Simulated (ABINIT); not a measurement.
The system is HfTeS.

```
CELL_PARAMETERS angstrom
3.81538 0.00000 0.00000
-1.90769 3.30422 0.00000
0.00000 0.00000 6.60612
ATOMIC_POSITIONS crystal
Hf 0.33333 0.66667 0.02986
Te 0.00000 0.00000 0.74743
S 0.66667 0.33333 0.22271
```

The cell comes from a database or a generator and needn't be the stable form of this composition.

| Quantity | Value |
| --- | --- |
| Program | ABINIT 10.8.3 (patched build) |
| Task | relaxation of cell and atoms |
| Functional | LDA |
| Potentials or basis | JTH PAW LDA v2.0 |
| Cutoff | 544 eV |
| k mesh | 8 × 8 × 4 |
| Occupations | fermi-dirac, width 0.05 eV |
| Spin | no spin polarisation |

At the start: pressure -4.1 GPa; volume 27.76 Å³/atom.

Problem. Where does the relaxation end?

Solution. Over 20 steps the energy falls by 36.0 meV/atom and the volume is 24.37 Å³/atom (-12.2 %); space group P3m1 (No. 156, to 0.05 Å).

Step by step:
```
step  energy change (eV)  largest force (eV/Å)  pressure (GPa)  volume (Å³)
   1              0.0000                0.3255           -4.06        83.28
   2             -0.0259                0.1677           -3.12        82.25
   3             -0.0786                0.4009            0.18        77.43
   4             -0.0794                0.5234            1.07        75.59
   5             -0.0878                0.2187            0.06        76.82
   6             -0.0902                0.1429           -0.12        76.55
   7             -0.0930                0.0517           -0.31        75.91
   8             -0.0949                0.0319           -0.28        75.35
   9             -0.0983                0.1762           -0.03        73.80
  10             -0.1010                0.1823           -0.02        73.76
  11              0.0489                1.4696            1.00        67.91
  12             -0.1051                0.1319           -0.19        74.43
  13             -0.1056                0.1364           -0.14        74.20
  14             -0.1070                0.1104            0.03        73.52
  15             -0.1072                0.0938            0.06        73.26
  16             -0.1078                0.0033            0.09        73.16
  17             -0.1080                0.0174            0.07        73.11
  18             -0.1080                0.0151           -0.07        73.14
  19             -0.1080                0.0048            0.02        73.09
  20             -0.1080                0.0007            0.00        73.11
```

Final structure:
```yaml
crystal:
  lattice:
    - [3.69080, 0.00000, 0.00000]
    - [-1.84540, 3.19633, 0.00000]
    - [0.00000, 0.00000, 6.19704]
  atoms:
    - { symbol: Hf, position: [0.33333, 0.66667, 0.03151] }
    - { symbol: Te, position: [0.00000, 0.00000, 0.72620] }
    - { symbol: S, position: [0.66667, 0.33333, 0.24229] }
```

The LDA cell relaxation behind this (3 atoms in its input) took 16 min of wall time on one thread of Arm Neoverse V1. The command was `abinit run.abi > log 2>&1`. The host was shared with other jobs.
